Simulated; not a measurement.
# Br⁴⁺ in [Ar] 3d10 4s2 4p1: an all-electron calculation

What are the levels of the bromine ion Br4+, how large are its shells, and how does its energy divide?

The numbers are computed with a radial shooting solver on a logarithmic mesh, Libxc functionals (scalar-relativistic Kohn-Sham, r2SCAN, spin-polarised, spherical densities, finite nucleus; open shells are filled with parallel spins first), except any that are marked as measured or tabulated.

## Step 1: The atom as given

* element: bromine (Z = 35)
* charge: +4
* electrons: 31
* configuration: [Ar] 3d10 4s2 4p1
* nuclear rms radius: 4.1629 fm

The outer shells:

Br⁴⁺
```
[Ar] core
3d [↑↓][↑↓][↑↓][↑↓][↑↓]
4s [↑↓]
4p [↑ ][  ][  ]
```

## Step 2: The run

The run's settings:

```text
Z 35
configuration [Ar] 3d10 4s2 4p1 5s0 4d0 5p0 4f0
relativity scalar-relativistic
functional r2scan,r2scan
spin polarised
nucleus finite rms 4.1629 fm
c 137.035999084
```

What does the calculation give?

As calculated:

| quantity | value |
| --- | --- |
| total energy | -2602.58341 hartree |
| exchange-correlation share of it | 3.49 % |
| −T/E | 1.0217 |
| highest occupied level | 4p up, -53.193 eV |
| most extended occupied level | 4p up, <r> = 1.69 bohr |
| radius at density 0.001 e/bohr³ | 3.03 bohr |
| maxima of the radial density | 3 |
| ionisation energy, NIST | 59.60 (exp.) eV |

**Reading.** 4 principal shells are occupied and 3 maxima appear in the radial density; where shells overlap, one shows as a shoulder or not at all. −T/E is 1.022: with relativity the kinetic term as defined here no longer equals −E. The top level binds by 53.193 eV, 89 % of the NIST ionisation energy of 59.60 eV; the potential of a semilocal functional falls off too fast, so its top eigenvalue is too shallow. Open shells are spherical and high-spin; term and fine-structure splittings are not resolved.

**Sources of the measured values.**

NIST reports: ionisation energy of Br⁴⁺ 59.595 ± 0.025 eV.

Cost: the run behind this took 0.22 s of wall time on one thread (processor not recorded).
